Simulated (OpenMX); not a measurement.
**SiF4 in OpenMX: the effect of dispersion**

The system is SiF4.

```xyz
5
Lattice="-2.6753 2.6704 2.7188 2.7024 -2.6554 2.7310 2.6780 2.6582 -2.7039" Properties=species:S:1:pos:R:3 pbc="T T T"
Si    2.5893    2.6375   -2.5794
F     0.9250    0.8395    0.9362
F     3.6254    1.7299    1.7841
F     1.5824    1.8204    3.5850
F     2.0685   -1.6784    1.7929
```

Alike in all runs:

- Program: OpenMX 3.8.5
- Task: single point
- Functional: PBE
- Potentials or basis: OpenMX 2013 PBE set, Si7.0-s2p2d1, F6.0-s2p2d1, grid cutoff 400 Ry
- k mesh: 5 × 5 × 5
- Occupations: fermi-dirac, width 0.05 eV
- Spin: no spin polarisation

```tsv
dispersion	pressure (GPa)
none	?
D3	4.2
D3(BJ)	4.1
D4	3.8
```

Question: What does the run with dispersion none give?

Answer: Pressure 4.8 GPa.

Caveats: the basis of atomic orbitals isn't converged, which shifts pressures, moduli and gaps.

Timing: 4 timed runs behind this (inputs of 5 atoms) took 70 to 71 s of wall time each, on one thread of Arm Neoverse V1. Among them: PBE single point, 70 s; PBE+D4 single point, 71 s. The times give a sense of scale, and aren't a controlled comparison. The hosts were shared with other jobs.
